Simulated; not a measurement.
# SiGe: freezing in a mode

This session takes SiGe and sets out to trace the energy along mode 10.

Program: an electronic-structure code. Level of theory: DFT r2SCAN, scalar-relativistic, plane waves, PAW. These are calculated values, not measurements.

## 1. The starting structure

The structure is hexagonal, space group P6_3mc (No. 186). Conventional cell: a = 3.904 Å, b = 3.904 Å, c = 6.451 Å, α = 90.00°, β = 90.00°, γ = 120.00°. Si (site symmetry 3m) has 4 Ge at 2.40 to 2.41 Å in its first shell of neighbours. Ge (site symmetry 3m) is surrounded by 4 Si at 2.40 to 2.41 Å.

Coordinates:

```cif
data_structure
_symmetry_space_group_name_H-M 'P 1'
_symmetry_Int_Tables_number 1
_cell_length_a 3.9045
_cell_length_b 3.9045
_cell_length_c 6.4508
_cell_angle_alpha 90.000
_cell_angle_beta 90.000
_cell_angle_gamma 120.000
_cell_volume 85.17
loop_
_atom_site_label
_atom_site_type_symbol
_atom_site_fract_x
_atom_site_fract_y
_atom_site_fract_z
_atom_site_occupancy
Si1 Si 0.66667 0.33333 0.87461 1
Si2 Si 0.33333 0.66667 0.37461 1
Ge1 Ge 0.66667 0.33333 0.50039 1
Ge2 Ge 0.33333 0.66667 0.00039 1
```

It goes back to an entry of the Materials Project, which need not be the stable form.

The cell is taken as given, not relaxed at this level.

## 2. The reference cell

The reference gives a free energy of -9883.8355 eV, pressure 0.03 GPa, largest force 0.017 eV/Å and gap on the mesh 0.66 eV. It was computed beforehand with the settings of the runs below.

## 3. Setting up freezing in a mode

Mode 10 of the phonon run on this cell, counted from the lowest, is frozen in: each atom moves by x times its row below, so x is the largest displacement.

```
atom     ux     uy      uz
 Si1  0.000  0.000   1.000
 Si2  0.000  0.000   1.000
 Ge3  0.000  0.000  -0.387
 Ge4  0.000  0.000  -0.387
```

## 4. At x = -0.120 Å

input.yaml

```yaml
crystal:
  lattice:
    - [3.9044512986, 0.0, 0.0]
    - [-1.9522256493, 3.3813540124, 0.0]
    - [0.0, 0.0, 6.450783]
  atoms:
    - { symbol: Si, position: [0.6666666667, 0.3333333333, 0.8560046071] }
    - { symbol: Si, position: [0.3333333333, 0.6666666667, 0.3560046071] }
    - { symbol: Ge, position: [0.6666666667, 0.3333333333, 0.5075852838] }
    - { symbol: Ge, position: [0.3333333333, 0.6666666667, 0.0075852838] }
basis:
  ecutwfc: 500
kpoints:
  mp_grid: { grid: [12, 12, 4] }
hamiltonian:
  xc: r2scan
scf:
  occupations: { method: gaussian, width: 0.05 }
output:
  forces: true
  stress: true
  eigenvalues: true
  write_density: true
  write_potential: true
  elf: true
  volumetric_format: npy
```

Launch:

```
$ dft run input.yaml --threads 2 --pin off --max-ram 5120MiB --backend cpu --events-out ev --progress --plain --runs-dir out
```

The log of the run:

```text
Warning: RAYON_NUM_THREADS=2 ignored (pool sized by the plan → 2); use --threads N
Engine: dft, x86_64-unknown-linux-gnu
Pseudopotentials: kind: paw
Pseudopotential: Si, paw, valence charge 4, recommended cutoff 500 eV (meta_gga), Si.paw
Pseudopotential: Ge, paw, valence charge 14, recommended cutoff 500 eV (meta_gga), Ge.paw
Functional definition: r2SCAN
  parameter k0 = 0.174
  parameter k1 = 0.065
  parameter a1 = 4.9479
  exchange = r2scan_x(k0 = k0, k1 = k1, a1 = a1)
  correlation = r2scan_c
Crystal: 4 atoms, lattice volume = 85.165 Å³
Basis set: ecut = 500 eV, 2153 PW (Γ), exchange–correlation on 120×120×192 points (64 copies of the dense FFT grid, shifted against one another)
Bands: 22, of which v1, the nominal top of the filled ones, is band 18 counted from 1 (17 counted from 0)
Symmetry: 12 space group operations
Space group: P63mc (ITA 186), of the structure as read, at distance tolerance 4.4e-5 Å
k-points: 57 of 576 (time reversal used)
Non-local potential: Si, projectors of the file, l = 0: 2, l = 1: 2, l = 2: 2
Non-local potential: Ge, projectors of the file, l = 0: 2, l = 1: 2, l = 2: 3, l = 3: 1
PAW form: soft (Blöchl's): semilocal exchange-correlation on the pseudo side does not see the compensation charge
PAW frozen core: Si, regenerated for the run's functional (the file was generated under x = pbe(κ = 0.804, μ = 0.2195149727645171), c = pbe(β = 0.06672455060314922))
PAW frozen core: Ge, regenerated for the run's functional (the file was generated under x = pbe(κ = 0.804, μ = 0.2195149727645171), c = pbe(β = 0.06672455060314922))
PAW one-centre angular grid: Si, 302 points (default); XC on 160 Gauss nodes
PAW one-centre angular grid: Ge, 590 points (default); XC on 160 Gauss nodes
Initial density: superposition of atomic densities (neutral atoms: chi_scale 0, normalization atom), corrected by the library's trained network
Initial wavefunctions: pseudopotential atomic-orbital guess
Functional: x = r2scan, c = r2scan; τ floored in thin density (d = 2e-4 eV/Å³)
SCF iter   1: F=—  HF=-9883.418403 eV  |F-HF|=—  |Δ(HF+E_count)|=         —  Δρ=5.92e-3  dr2=3.04e-2  dr2_τ=1.61e-2  ethr=1.77e-3  ⟨swp⟩=6.1  Hψ=6036  notcnv=0
preconditioner: auto → Resta (q_TF=auto, 2.364 Å⁻¹)  ε∞=4.5  [insulator: Δε(μ)=0.159 eV  Ē_g=8.547 eV  σ=0.050 eV  W_gap=0.97  n_scr=22 (ndim 8)  ℏωp=16.1 eV  f_vac=0.006  D(μ)=0.03/eV (n_scr^D=0)  ε∞_Penn≈4.5]
SCF iter   2: F=—  HF=-9883.436217 eV  |F-HF|=—  |Δ(HF+E_count)|=   1.78e-2  Δρ=2.39e-3  dr2=4.92e-3  dr2_τ=4.95e-5  ethr=8.44e-5  ⟨swp⟩=2.0  Hψ=2965  notcnv=0
SCF iter   3: F=—  HF=-9883.435289 eV  |F-HF|=—  |Δ(HF+E_count)|=   9.29e-4  Δρ=1.48e-3  dr2=1.63e-3  dr2_τ=1.28e-5  ethr=1.37e-5  ⟨swp⟩=2.0  Hψ=2257  notcnv=0
SCF iter   4: F=—  HF=-9883.435050 eV  |F-HF|=—  |Δ(HF+E_count)|=   2.38e-4  Δρ=2.09e-4  dr2=3.52e-5  dr2_τ=2.15e-7  ethr=4.52e-6  ⟨swp⟩=2.0  Hψ=1624  notcnv=0
SCF iter   5: F=—  HF=-9883.435058 eV  |F-HF|=—  |Δ(HF+E_count)|=   7.87e-6  Δρ=4.78e-5  dr2=2.65e-6  dr2_τ=2.02e-8  ethr=9.77e-8  ⟨swp⟩=2.0  Hψ=2190  notcnv=0
SCF iter   6: F=—  HF=-9883.435059 eV  |F-HF|=—  |Δ(HF+E_count)|=   7.08e-7  Δρ=9.48e-6  dr2=1.02e-7  dr2_τ=1.99e-9  ethr=7.36e-9  ⟨swp⟩=2.0  Hψ=2280  notcnv=0
SCF iter   7: F=-9883.435059 eV  HF=-9883.435059 eV  |F-HF|=9.71e-9  |Δ(HF+E_count)|=   7.30e-9  Δρ=3.16e-6  dr2=8.62e-9  dr2_τ=6.13e-11  ethr=2.78e-10  ⟨swp⟩=8.8  Hψ=8206  notcnv=0
SCF 1 converged in 7 iterations: F = -9883.435059 eV  dr2 = 8.62e-9
SCF converged after 7 iterations
Free energy (F): -9883.435059 eV
Harris-Foulkes:  -9883.435059 eV  (|F-HF|=9.71e-9)
Internal energy: -9883.435009 eV  (E = F + TS)
E sigma→0 (E₀):  -9883.435034 eV
Entropy (-TS):   -0.000050 eV (-0.012 meV/atom)
Fermi energy:    8.148421 eV
--- Per-component energies (eV) ---
  E_band       = -323.628809
  E_kinetic    = 303.280405
  E_local      = -5305.750317  (includes V_loc(G=0)·N_el)
  E_nonlocal   = 890.704588
  E_hartree    = 2335.009271
  E_xc         = -241.418160
  E_vxc        = -235.609783  (∫ρ·V_xc dr)
  E_paw        = -5107.908535  (= ΣΔE_a)
  E_vpaw       = -657.801103  (= ΣTr[D̂ρ^β])
  E_aug_tail   = 0.000046  (compensation charges beyond the density's cutoff)
  E_vtau       = 11.535338  (kinetic-family band-sum trace: ∫τ·v_τ [+ j·A + Jᵃ·Aᵃ] dr)
  E_ewald      = -2755.027908
  E_core_change = -2.324397  (= ΣΔE_core)
  E_smearing   = -0.000050  (= −TS)
  E_closure    = 0.000000  (closes the sum)
  Σ components = -9883.435059   (vs F -9883.435059, Δ=0.00e0)
--- Forces (eV/Å), atoms counted from 1 ---
  atom   1  Si     0.00000000    -0.00000000     2.59977169
  atom   2  Si    -0.00000000     0.00000000     2.59977169
  atom   3  Ge     0.00000000    -0.00000000    -2.59977281
  atom   4  Ge    -0.00000000     0.00000000    -2.59977281
  max |Σ_I F_I| component: 2.23e-6 eV/Å
--- Stress (GPa, compression-positive) ---
       -2.976842       0.000000       0.000000
        0.000000      -2.976842       0.000000
        0.000000       0.000000       8.402771
  P = ⅓ Tr σ = 0.8164 GPa (8.164 kbar)
--- Band table (eV; the first three rows and the last of 57) ---
  k-point 0: bands = ["-17.6310", "-17.6295", "-17.6018", "-17.6018", "-17.5965", "-17.5965", "-17.5758", "-17.5758", "-17.5730", "-17.5730", "-5.6358", "-3.0109", "-0.9864", "6.0403", "6.0403", "6.3402", "8.0868", "8.0868", "8.7405", "9.5109", "9.5109", "9.5359"]
  k-point 1: bands = ["-17.6307", "-17.6297", "-17.6010", "-17.6010", "-17.5973", "-17.5973", "-17.5754", "-17.5754", "-17.5734", "-17.5734", "-5.4222", "-3.8074", "0.2036", "4.7261", "6.2266", "6.2266", "7.5369", "7.5369", "8.9539", "10.0652", "10.0652", "10.3721"]
  k-point 2: bands = ["-17.6302", "-17.6302", "-17.5992", "-17.5992", "-17.5992", "-17.5992", "-17.5743", "-17.5743", "-17.5743", "-17.5743", "-4.7917", "-4.7917", "2.3373", "2.3373", "6.7609", "6.7609", "6.7609", "6.7609", "9.5668", "9.5668", "10.9813", "10.9813"]
  k-point 56: bands = ["-17.6260", "-17.6260", "-17.6000", "-17.6000", "-17.5976", "-17.5976", "-17.5727", "-17.5727", "-17.5718", "-17.5718", "-2.5101", "-2.5101", "-0.1839", "-0.1839", "3.0975", "3.0975", "5.0532", "5.0532", "9.0950", "9.0950", "11.3561", "11.3561"]
```

Wall time 11 s (2 threads of AMD EPYC 7R32 (Zen 2), shared host); peak memory 0.58 GiB.

Density in a lattice plane of the grid's cell (edges 3.90 and 6.45 Å, at 0.333 of the third edge), which holds Si and Ge.

Values in e/Å³, 12 rows by 8 columns:
```
 0.28  0.21  0.23  0.33  0.42  0.20  0.27  0.41
 0.19  0.12  0.13  0.25  0.34  0.11  0.16  0.34
 0.11  0.05  0.06  0.15  0.36  0.52  0.49  0.28
 0.09  0.04  0.04  0.13  0.36  0.64  0.58  0.27
 0.14  0.07  0.08  0.20  0.71  4.30  2.59  0.45
 0.26  0.15  0.16  0.32  1.49 32.20 14.91  0.78
 0.28  0.22  0.23  0.33  0.61  2.17  1.48  0.47
 0.19  0.19  0.19  0.20  0.21  0.21  0.22  0.20
 0.11  0.13  0.13  0.10  0.07  0.07  0.07  0.08
 0.09  0.12  0.12  0.08  0.05  0.04  0.04  0.05
 0.14  0.17  0.17  0.13  0.10  0.08  0.09  0.11
 0.24  0.25  0.24  0.26  0.28  0.29  0.28  0.27
```
Columns run along the first of these edges and rows up along the second, over one cell in 8 and 12 even steps from the bottom left corner. Atoms in the plane (fractional): Si at (0.67, 0.86), Ge at (0.67, 0.51).

ELF in the same plane.

Ten even steps from '0' (0.02) to '9' (0.91):
```
76456888533688
86557897422589
75346775354368
53123565444456
31001467898875
20001368999985
20001356666665
31002444322344
53224543000134
65446642000035
77567753100246
87667874323357
76556765433467
54445544333344
33443221100112
23443200000001
23443210000001
33443322111122
54344555433455
65445777655677
```
Columns run along the first of these edges and rows up along the second, over one cell in 14 and 20 even steps from the bottom left corner. Atoms in the plane (fractional): Si at (0.67, 0.86), Ge at (0.67, 0.51).

Both are smooth fields of the valence electrons: close to the nuclei they are not physical.

Maxima of ELF outside the ion cores: 0.93 on the Si–Ge line, 1.0 Å from Si.

## 5. At x = 0.090 Å

input.yaml

```yaml
crystal:
  lattice:
    - [3.9044512986, 0.0, 0.0]
    - [-1.9522256493, 3.3813540124, 0.0]
    - [0.0, 0.0, 6.450783]
  atoms:
    - { symbol: Si, position: [0.6666666667, 0.3333333333, 0.8885587947] }
    - { symbol: Si, position: [0.3333333333, 0.6666666667, 0.3885587947] }
    - { symbol: Ge, position: [0.6666666667, 0.3333333333, 0.4949970371] }
    - { symbol: Ge, position: [0.3333333333, 0.6666666667, -0.0050029629] }
basis:
  ecutwfc: 500
kpoints:
  mp_grid: { grid: [12, 12, 4] }
hamiltonian:
  xc: r2scan
scf:
  occupations: { method: gaussian, width: 0.05 }
output:
  forces: true
  stress: true
  eigenvalues: true
```

Launch:

```
$ dft run input.yaml --threads 2 --pin off --max-ram 5120MiB --backend cpu --events-out ev --progress --plain --runs-dir out
```

The log of the run, cut to the lines that bear on the results:

```text
[...]
SCF converged after 6 iterations
Free energy (F): -9883.656344 eV
[...]
E sigma→0 (E₀):  -9883.656295 eV
Entropy (-TS):   -0.000098 eV (-0.025 meV/atom)
Fermi energy:    8.006182 eV
[...]
--- Forces (eV/Å), atoms counted from 1 ---
  atom   1  Si    -0.00000000    -0.00000000    -1.32790392
  atom   2  Si     0.00000000     0.00000000    -1.32790392
  atom   3  Ge     0.00000000    -0.00000000     1.32790196
  atom   4  Ge    -0.00000000     0.00000000     1.32790196
[...]
--- Stress (GPa, compression-positive) ---
        2.534159       0.000000       0.000000
       -0.000000       2.534159      -0.000000
        0.000000       0.000000      -3.245180
  P = ⅓ Tr σ = 0.6077 GPa (6.077 kbar)
--- Band table (eV; the first three rows and the last of 57) ---
  k-point 0: bands = ["-17.5970", "-17.5970", "-17.5946", "-17.5946", "-17.5926", "-17.5916", "-17.5630", "-17.5630", "-17.5583", "-17.5583", "-5.6428", "-3.6104", "0.3706", "5.7714", "5.7714", "7.2108", "7.2108", "7.9823", "8.0743", "9.3965", "9.9359", "9.9359"]
[...]
```

Wall time 7.8 s (2 threads of AMD EPYC 7R32 (Zen 2), shared host); peak memory 0.58 GiB.

## 6. At x = -0.060 Å

input.yaml

```yaml
crystal:
  lattice:
    - [3.9044512986, 0.0, 0.0]
    - [-1.9522256493, 3.3813540124, 0.0]
    - [0.0, 0.0, 6.450783]
  atoms:
    - { symbol: Si, position: [0.6666666667, 0.3333333333, 0.8653058035] }
    - { symbol: Si, position: [0.3333333333, 0.6666666667, 0.3653058035] }
    - { symbol: Ge, position: [0.6666666667, 0.3333333333, 0.5039886419] }
    - { symbol: Ge, position: [0.3333333333, 0.6666666667, 0.0039886419] }
basis:
  ecutwfc: 500
kpoints:
  mp_grid: { grid: [12, 12, 4] }
hamiltonian:
  xc: r2scan
scf:
  occupations: { method: gaussian, width: 0.05 }
output:
  forces: true
  stress: true
  eigenvalues: true
```

Launch:

```
$ dft run input.yaml --threads 2 --pin off --max-ram 5120MiB --backend cpu --events-out ev --progress --plain --runs-dir out
```

The log of the run, cut to the lines that bear on the results:

```text
Warning: RAYON_NUM_THREADS=2 ignored (pool sized by the plan → 2); use --threads N
[...]
[... 4 set-up lines as earlier in the session ...]
[...]
Crystal: 4 atoms, lattice volume = 85.165 Å³
Basis set: ecut = 500 eV, 2153 PW (Γ), exchange–correlation on 120×120×192 points (64 copies of the dense FFT grid, shifted against one another)
Bands: 22, of which v1, the nominal top of the filled ones, is band 18 counted from 1 (17 counted from 0)
[... 2 set-up lines as earlier in the session ...]
k-points: 57 of 576 (time reversal used)
[...]
SCF iter   1: F=—  HF=-9883.725979 eV  |F-HF|=—  |Δ(HF+E_count)|=         —  Δρ=5.71e-3  dr2=2.70e-2  dr2_τ=1.58e-2  ethr=1.77e-3  ⟨swp⟩=6.1  Hψ=6058  notcnv=0
[...]
SCF iter   6: F=-9883.743965 eV  HF=-9883.743965 eV  |F-HF|=8.32e-9  |Δ(HF+E_count)|=   2.00e-7  Δρ=7.80e-6  dr2=6.76e-8  dr2_τ=1.19e-9  ethr=2.78e-10  ⟨swp⟩=3.7  Hψ=5908  notcnv=0
[...]
SCF converged after 6 iterations
Free energy (F): -9883.743965 eV
[...]
E sigma→0 (E₀):  -9883.743965 eV
Fermi energy:    8.063357 eV
[...]
--- Forces (eV/Å), atoms counted from 1 ---
  atom   1  Si     0.00000000    -0.00000000     1.15913891
  atom   2  Si     0.00000000     0.00000000     1.15913891
  atom   3  Ge    -0.00000000    -0.00000000    -1.15913753
  atom   4  Ge    -0.00000000     0.00000000    -1.15913753
[...]
--- Stress (GPa, compression-positive) ---
       -1.557616       0.000000       0.000000
       -0.000000      -1.557616       0.000000
        0.000000      -0.000000       3.513297
  P = ⅓ Tr σ = 0.1327 GPa (1.327 kbar)
--- Band table (eV; the first three rows and the last of 57) ---
[... band rows left out ...]
[...]
```

Wall time 8.7 s (2 threads of AMD EPYC 7R32 (Zen 2), shared host); peak memory 0.58 GiB.

## 7. x = 0.030 Å

input.yaml

```yaml
crystal:
  lattice:
    - [3.9044512986, 0.0, 0.0]
    - [-1.9522256493, 3.3813540124, 0.0]
    - [0.0, 0.0, 6.450783]
  atoms:
    - { symbol: Si, position: [0.6666666667, 0.3333333333, 0.8792575982] }
    - { symbol: Si, position: [0.3333333333, 0.6666666667, 0.3792575982] }
    - { symbol: Ge, position: [0.6666666667, 0.3333333333, 0.498593679] }
    - { symbol: Ge, position: [0.3333333333, 0.6666666667, -0.001406321] }
basis:
  ecutwfc: 500
kpoints:
  mp_grid: { grid: [12, 12, 4] }
hamiltonian:
  xc: r2scan
scf:
  occupations: { method: gaussian, width: 0.05 }
output:
  forces: true
  stress: true
  eigenvalues: true
```

Launch:

```
$ dft run input.yaml --threads 2 --pin off --max-ram 5120MiB --backend cpu --events-out ev --progress --plain --runs-dir out
```

The log of the run, cut to the lines that bear on the results:

```text
[...]
SCF converged after 6 iterations
Free energy (F): -9883.812978 eV
[...]
E sigma→0 (E₀):  -9883.812978 eV
Fermi energy:    7.831543 eV
[...]
--- Forces (eV/Å), atoms counted from 1 ---
  atom   1  Si     0.00000000    -0.00000000    -0.51353750
  atom   2  Si     0.00000000     0.00000000    -0.51353750
  atom   3  Ge    -0.00000000    -0.00000000     0.51353552
  atom   4  Ge     0.00000000     0.00000000     0.51353552
[...]
--- Stress (GPa, compression-positive) ---
        0.854374       0.000000       0.000000
        0.000000       0.854374      -0.000000
        0.000000       0.000000      -1.266828
  P = ⅓ Tr σ = 0.1473 GPa (1.473 kbar)
--- Band table (eV; the first three rows and the last of 57) ---
  k-point 0: bands = ["-17.5736", "-17.5736", "-17.5736", "-17.5732", "-17.5707", "-17.5707", "-17.5422", "-17.5422", "-17.5377", "-17.5377", "-5.6187", "-3.4445", "0.0166", "5.8680", "5.8680", "7.4473", "7.4473", "7.4924", "8.2589", "9.4855", "9.8582", "9.8582"]
[...]
```

Wall time 8.2 s (2 threads of AMD EPYC 7R32 (Zen 2), shared host); peak memory 0.58 GiB.

## 8. x = 0.120 Å

input.yaml

```yaml
crystal:
  lattice:
    - [3.9044512986, 0.0, 0.0]
    - [-1.9522256493, 3.3813540124, 0.0]
    - [0.0, 0.0, 6.450783]
  atoms:
    - { symbol: Si, position: [0.6666666667, 0.3333333333, 0.8932093929] }
    - { symbol: Si, position: [0.3333333333, 0.6666666667, 0.3932093929] }
    - { symbol: Ge, position: [0.6666666667, 0.3333333333, 0.4931987162] }
    - { symbol: Ge, position: [0.3333333333, 0.6666666667, -0.0068012838] }
basis:
  ecutwfc: 500
kpoints:
  mp_grid: { grid: [12, 12, 4] }
hamiltonian:
  xc: r2scan
scf:
  occupations: { method: gaussian, width: 0.05 }
output:
  forces: true
  stress: true
  eigenvalues: true
```

Launch:

```
$ dft run input.yaml --threads 2 --pin off --max-ram 5120MiB --backend cpu --events-out ev --progress --plain --runs-dir out
```

The log of the run, cut to the lines that bear on the results:

```text
[...]
SCF converged after 6 iterations
Free energy (F): -9883.533397 eV
[...]
E sigma→0 (E₀):  -9883.533149 eV
Entropy (-TS):   -0.000496 eV (-0.124 meV/atom)
Fermi energy:    8.041008 eV
[...]
--- Forces (eV/Å), atoms counted from 1 ---
  atom   1  Si    -0.00000000    -0.00000000    -1.60284444
  atom   2  Si     0.00000000     0.00000000    -1.60284444
  atom   3  Ge     0.00000000    -0.00000000     1.60283628
  atom   4  Ge    -0.00000000     0.00000000     1.60283628
[...]
--- Stress (GPa, compression-positive) ---
        3.439591      -0.000000       0.000000
       -0.000000       3.439591       0.000000
        0.000000       0.000000      -4.093983
  P = ⅓ Tr σ = 0.9284 GPa (9.284 kbar)
--- Band table (eV; the first three rows and the last of 57) ---
  k-point 0: bands = ["-17.6166", "-17.6166", "-17.6144", "-17.6144", "-17.6123", "-17.6110", "-17.5820", "-17.5820", "-17.5774", "-17.5774", "-5.6608", "-3.6891", "0.5271", "5.7197", "5.7197", "7.0990", "7.0990", "7.9856", "8.2231", "9.3297", "9.9631", "9.9631"]
[...]
```

Run time: 8.2 s. Hardware: 2 threads of AMD EPYC 7R32 (Zen 2), shared host; peak memory 0.55 GiB.

## 9. At x = -0.090 Å

input.yaml

```yaml
crystal:
  lattice:
    - [3.9044512986, 0.0, 0.0]
    - [-1.9522256493, 3.3813540124, 0.0]
    - [0.0, 0.0, 6.450783]
  atoms:
    - { symbol: Si, position: [0.6666666667, 0.3333333333, 0.8606552053] }
    - { symbol: Si, position: [0.3333333333, 0.6666666667, 0.3606552053] }
    - { symbol: Ge, position: [0.6666666667, 0.3333333333, 0.5057869629] }
    - { symbol: Ge, position: [0.3333333333, 0.6666666667, 0.0057869629] }
basis:
  ecutwfc: 500
kpoints:
  mp_grid: { grid: [12, 12, 4] }
hamiltonian:
  xc: r2scan
scf:
  occupations: { method: gaussian, width: 0.05 }
output:
  forces: true
  stress: true
  eigenvalues: true
```

Launch:

```
$ dft run input.yaml --threads 2 --pin off --max-ram 5120MiB --backend cpu --events-out ev --progress --plain --runs-dir out
```

The log of the run, cut to the lines that bear on the results:

```text
Warning: RAYON_NUM_THREADS=2 ignored (pool sized by the plan → 2); use --threads N
[...]
[... 4 set-up lines as earlier in the session ...]
[...]
Crystal: 4 atoms, lattice volume = 85.165 Å³
Basis set: ecut = 500 eV, 2153 PW (Γ), exchange–correlation on 120×120×192 points (64 copies of the dense FFT grid, shifted against one another)
Bands: 22, of which v1, the nominal top of the filled ones, is band 18 counted from 1 (17 counted from 0)
[... 2 set-up lines as earlier in the session ...]
k-points: 57 of 576 (time reversal used)
[...]
SCF iter   1: F=—  HF=-9883.601983 eV  |F-HF|=—  |Δ(HF+E_count)|=         —  Δρ=5.80e-3  dr2=2.84e-2  dr2_τ=1.59e-2  ethr=1.77e-3  ⟨swp⟩=6.1  Hψ=6030  notcnv=0
[...]
SCF iter   6: F=-9883.619472 eV  HF=-9883.619472 eV  |F-HF|=1.48e-8  |Δ(HF+E_count)|=   4.77e-7  Δρ=8.79e-6  dr2=8.64e-8  dr2_τ=1.75e-9  ethr=2.78e-10  ⟨swp⟩=4.0  Hψ=6195  notcnv=0
[...]
SCF converged after 6 iterations
Free energy (F): -9883.619472 eV
[...]
E sigma→0 (E₀):  -9883.619472 eV
Entropy (-TS):   -0.000000 eV (-0.000 meV/atom)
Fermi energy:    8.110927 eV
[...]
--- Forces (eV/Å), atoms counted from 1 ---
  atom   1  Si    -0.00000000    -0.00000000     1.84479427
  atom   2  Si    -0.00000000     0.00000000     1.84479427
  atom   3  Ge     0.00000000    -0.00000000    -1.84479461
  atom   4  Ge    -0.00000000     0.00000000    -1.84479461
[...]
--- Stress (GPa, compression-positive) ---
       -2.292051      -0.000000       0.000000
       -0.000000      -2.292051       0.000000
        0.000000      -0.000000       5.753530
  P = ⅓ Tr σ = 0.3898 GPa (3.898 kbar)
--- Band table (eV; the first three rows and the last of 57) ---
[... band rows left out ...]
[...]
```

Run time: 8.1 s. Hardware: 2 threads of AMD EPYC 7R32 (Zen 2), shared host; peak memory 0.58 GiB.

(Continued in part 2 of 2.)
